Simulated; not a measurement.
# ZrS+ (doublet): correlated methods under varied settings

Aim: run ZrS+ (doublet) at one geometry under a spread of methods and options, and see what each costs and gives.

Program: an electronic-structure code, Gaussian basis. Level of theory: the settings change from run to run. These are calculated values, not measurements.

23 further runs of the same task are left out: 10 for a known fault of the program, 4 that didn't finish, 9 set aside as unsound or not needed. Runs told in other sessions of the task aren't counted.

## 1. The geometry

The geometry is a PBE0/def2-TZVP stationary point (not a proven minimum) of the parent state, kept for this charge and spin. No spin-orbit coupling is included. Elements past krypton take def2 core potentials.

2 atoms, charge 1, spin multiplicity 2.

Atoms are counted from 1 here; the program's logs count them from 0.

Bond lengths: Zr1–S2 2.183 Å.

## 2. CASSCF(1,7)/def2-SVP

Contents of in.yaml:

```yaml
crystal:
  periodic: [false, false, false]
  atoms:
    - {symbol: Zr, position_ang: [0.000000, 0.000000, 0.000000]}
    - {symbol: S, position_ang: [0.000000, 0.000000, 2.182917]}
basis:
  gaussian: {orbitals: def2-SVP}
total_charge: 1
magnetization: {spin_polarized: false, initial_magnetization: 1}
hamiltonian: {pseudopotentials: {relativity: none}}
correlation: {active_space: {window: {electrons: 1, orbitals: 7}}}
output: {forces: true}
```

The run is started by

```sh
dft run in.yaml --threads 1 --pin off --events-out ev --progress --plain --max-ram 2393MiB
```

Standard output:

```text
Functional definition: HF
  name "HF"
  cite "Fock, Z. Phys. 61, 126 (1930) doi:10.1007/BF01340294"
  parent pbe
  exchange = exact_x
  correlation = 0
488 factors; integrals over basis functions are off by at most 1.1e-3 eV
mean field evaluation 1: about -12062.8052 eV, gradient 4.8e1 eV
mean field evaluation 2: about -12062.8759 eV, gradient 4.8e1 eV
mean field evaluation 4: about -12072.3735 eV, gradient 4.3e0 eV
mean field evaluation 8: about -12072.5082 eV, gradient 4.1e-1 eV
mean field evaluation 16: about -12072.5130 eV, gradient 1.1e-2 eV
mean field evaluation 32: about -12073.0127 eV, gradient 2.3e-4 eV
mean field evaluation 64: about -12069.9224 eV, gradient 2.3e-1 eV
mean field evaluation 96: about -12071.7392 eV, gradient 1.0e0 eV
mean field evaluation 128: about -12072.6829 eV, gradient 4.3e0 eV
mean field evaluation 160: about -12073.0099 eV, gradient 2.7e-1 eV
mean field evaluation 192: about -12065.0159 eV, gradient 1.1e1 eV
mean field evaluation 224: about -12065.8403 eV, gradient 1.1e0 eV
mean field evaluation 256: about -12072.5130 eV, gradient 5.9e-5 eV
mean field -12073.01272166 eV, -443.6750341389 hartree, gradient 1.0e-5 eV, S^2 0.750000; 17 other end points of the search recorded, 0 dependent functions left out
reference -12073.01272166 eV, -443.6750341389 hartree; 14, 13 occupied and 35, 36 virtual orbitals, 488 factors
state -12073.01272166 eV, -443.6750341389 hartree
the calculation of the forces begins
Total energy: -12073.01272166 eV, -443.6750341389 hartree
Atom 0 at     0.000000     0.000000     0.000000 Å, force     0.000000    -0.000000     1.144567 eV/Å
Atom 1 at     0.000000     0.000000     2.182917 Å, force    -0.000000     0.000000    -1.144567 eV/Å
Dipole moment:     0.000000    -0.000000    -1.854019 e Å
```

It took 7 s on 1 thread of Arm Neoverse V1, shared host.

From the report: 7 determinants; active occupations 1.00, 0.00, 0.00, 0.00, 0.00, 0.00, 0.00. With so small a space the active step adds no correlation: the energy is the mean field's.

## 3. BCCD on UHF/def2-SVP

Contents of in.yaml:

```yaml
crystal:
  periodic: [false, false, false]
  atoms:
    - {symbol: Zr, position_ang: [0.000000, 0.000000, 0.000000]}
    - {symbol: S, position_ang: [0.000000, 0.000000, 2.182917]}
basis:
  gaussian: {orbitals: def2-SVP}
total_charge: 1
magnetization: {spin_polarized: true, initial_magnetization: 1}
correlation: {method: bccd, electrons: outside_noble_gas}
output: {forces: true}
```

Launched as before.

Standard output, cut to the lines that bear on the results:

```text
Functional definition: HF
  name "HF"
  cite "Fock, Z. Phys. 61, 126 (1930) doi:10.1007/BF01340294"
  parent pbe
[...]
488 factors; integrals over basis functions are off by at most 1.1e-3 eV
[...]
mean field -12073.13392196 eV, -443.6794881679 hartree, gradient 8.7e-6 eV, S^2 0.921260; 45 other end points of the search recorded, 0 dependent functions left out
determinant -12073.13392196 eV, -443.6794881679 hartree, with singles and doubles -12078.54094923 eV, -443.8781927551 hartree
determinant -12072.64320551 eV, -443.6614546709 hartree, with singles and doubles -12078.28246075 eV, -443.8686934787 hartree
determinant -12072.17575624 eV, -443.6442762272 hartree, with singles and doubles -12076.46469588 eV, -443.8018918517 hartree
determinant -12072.16728398 eV, -443.6439648773 hartree, with singles and doubles -12076.45786848 eV, -443.8016409494 hartree
[...]
determinant -12072.64320551 eV, -443.6614546709 hartree, with singles and doubles -12078.29362278 eV, -443.8691036757 hartree
9 core orbitals not correlated: weight in the atoms' cores, before any rotation towards them, 0.992 or more for the frozen orbitals, at most 0.006 for the correlated occupied ones
reference -12073.13392196 eV, -443.6794881679 hartree; 5, 4 occupied and 35, 36 virtual orbitals, 488 factors
second order -5.16538557 eV of doubles, -0.00000000 eV of singles
cycle   1  -5.29614912 eV  change    1.2e-1 eV  update   4.5e-2
[...]
cycle  19  -5.33902698 eV  change    4.9e-8 eV  update   1.5e-7
WARN: the results are in doubt because among natural orbitals full CI differs from the method by -0.216 eV
[...]
Total energy: -12078.47294894 eV, -443.8756937905 hartree
Atom 0 at     0.000000     0.000000     0.000000 Å, force    -0.000000     0.000000     0.697242 eV/Å
Atom 1 at     0.000000     0.000000     2.182917 Å, force    -0.000000     0.000000    -0.697242 eV/Å
Dipole moment:     0.000000     0.000000    -1.514543 e Å
In doubt: among natural orbitals full CI differs from the method by -0.216 eV
```

Wall time 33 s (1 thread of Arm Neoverse V1, shared host).

From the report: ⟨S²⟩ of the determinant 0.921 (pure doublet: 0.75); correlation -5.3390 eV; largest double amplitude 0.06. Mind the lines of doubt at the end of the log.

## 4. BCCD(T) on UHF/def2-SVP

in.yaml: that of step 3 with these lines changed.

```diff
@@ -9,3 +9,3 @@
 magnetization: {spin_polarized: true, initial_magnetization: 1}
-correlation: {method: bccd, electrons: outside_noble_gas}
+correlation: {method: bccd_t, electrons: valence}
 output: {forces: true}
```

The command is unchanged.

Standard output, cut to the lines that bear on the results:

```text
Functional definition: HF
  name "HF"
  cite "Fock, Z. Phys. 61, 126 (1930) doi:10.1007/BF01340294"
  parent pbe
[...]
488 factors; integrals over basis functions are off by at most 1.1e-3 eV
[...]
mean field -12073.13392196 eV, -443.6794881679 hartree, gradient 8.7e-6 eV, S^2 0.921260; 45 other end points of the search recorded, 0 dependent functions left out
determinant -12073.13392196 eV, -443.6794881679 hartree, with singles and doubles -12081.98076903 eV, -444.0046038012 hartree
determinant -12072.64320551 eV, -443.6614546709 hartree, with singles and doubles -12081.89770948 eV, -444.0015514190 hartree
determinant -12072.17575624 eV, -443.6442762272 hartree, with singles and doubles -12080.04979965 eV, -443.9336419854 hartree
determinant -12072.16728398 eV, -443.6439648773 hartree, with singles and doubles -12080.04370486 eV, -443.9334180060 hartree
[...]
determinant -12072.64320551 eV, -443.6614546709 hartree, with singles and doubles -12081.91304386 eV, -444.0021149471 hartree
5 core orbitals not correlated: weight in the atoms' cores, before any rotation towards them, 1.000 or more for the frozen orbitals, at most 0.000 for the correlated occupied ones
reference -12073.13392196 eV, -443.6794881679 hartree; 9, 8 occupied and 35, 36 virtual orbitals, 488 factors
second order -8.60660494 eV of doubles, -0.00000000 eV of singles
cycle   1  -8.72676964 eV  change    1.3e-1 eV  update   4.7e-2
[...]
cycle  20  -8.78090650 eV  change    1.4e-7 eV  update   9.7e-8
perturbative correction -0.65340146 eV, -0.0240120607 hartree
[...]
Total energy: -12082.56822992 eV, -444.0261925908 hartree
Atom 0 at     0.000000     0.000000     0.000000 Å, force     0.000000     0.000000     0.201041 eV/Å
Atom 1 at     0.000000     0.000000     2.182917 Å, force     0.000000     0.000000    -0.201041 eV/Å
Dipole moment:    -0.000000     0.000000    -1.371194 e Å
```

Wall time 56 s (1 thread of Arm Neoverse V1, shared host); peak memory 0.26 GiB.

From the report: ⟨S²⟩ of the determinant 0.921 (pure doublet: 0.75); correlation -9.4343 eV; largest double amplitude 0.06.

## 5. The runs in one table

 † marks a result that the program doubts.

```tsv
level	correlated	functions	energy (eV)	time
CASSCF(1,7)/def2-SVP		49	-12073.0127	7 s
BCCD on UHF/def2-SVP †	outside noble gas	49	-12078.4729	33 s
BCCD(T) on UHF/def2-SVP	valence	49	-12082.5682	56 s
```

## 6. Summary of results

| quantity | value |
| --- | --- |
| runs | 3 |
| quickest | CASSCF(1,7)/def2-SVP, 7 s |
| slowest | BCCD(T) on UHF/def2-SVP, 56 s |

Total energies in different bases, with other cores or another treatment of relativity can't be set against each other. BCCD(T) on UHF/def2-SVP took 8 times as long as CASSCF(1,7)/def2-SVP; the jobs differ in more than the method.
